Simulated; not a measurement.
CoIr: the effect of functional

CoIr:

```
Ir Co
1.0
     2.62004    0.00000    0.00000
    -1.31002    2.26902    0.00000
     0.00000    0.00000    4.01877
Ir Co
1 1
Direct
  0.66667 0.33333 0.50000
  0.00000 0.00000 0.00000
```

The cell comes from a database or a generator and needn't be the stable form of this composition.

The cell isn't the ideal one: volume scaled by 0.94.

Alike in all runs:

* Program: an electronic-structure code
* Task: single point
* Potentials or basis: built-in PAW
* k mesh: 11 × 11 × 7
* Occupations: fermi-dirac, width 0.05 eV
* Spin: collinear spin, ferromagnetic start
* Starting moments: [0.6, 2.0] μB

```tsv
functional	cutoff	pressure (GPa)	moment (μB)
LDA	420 eV (not typed: the program's choice for these potentials)	3.9	1.14
PBEsol	420 eV (not typed: the program's choice for these potentials)	?	?
r2SCAN	500 eV (not typed: the program's choice for these potentials)	25.4	2.43
```

Q: What does the run with functional PBEsol give?

A: Pressure 12.2 GPa; moment 1.30 μB.

Caveats: the PAW data sets come from PBE, with cores solved anew for the run's functional, which leaves a small shift of forces and pressure; the magnetic or orbital state may not be the lowest (some runs).

Runs at the PBE level aren't shown here.

Wall time of the runs with 2 atoms in the input: LDA single point, 10 s; PBEsol single point, 13 s; r2SCAN single point, 20 s. They ran on one thread of Intel Xeon at 2.3 GHz. Each time covers all that its run computed. The hosts were shared, so the times are rough. The program was a development build.
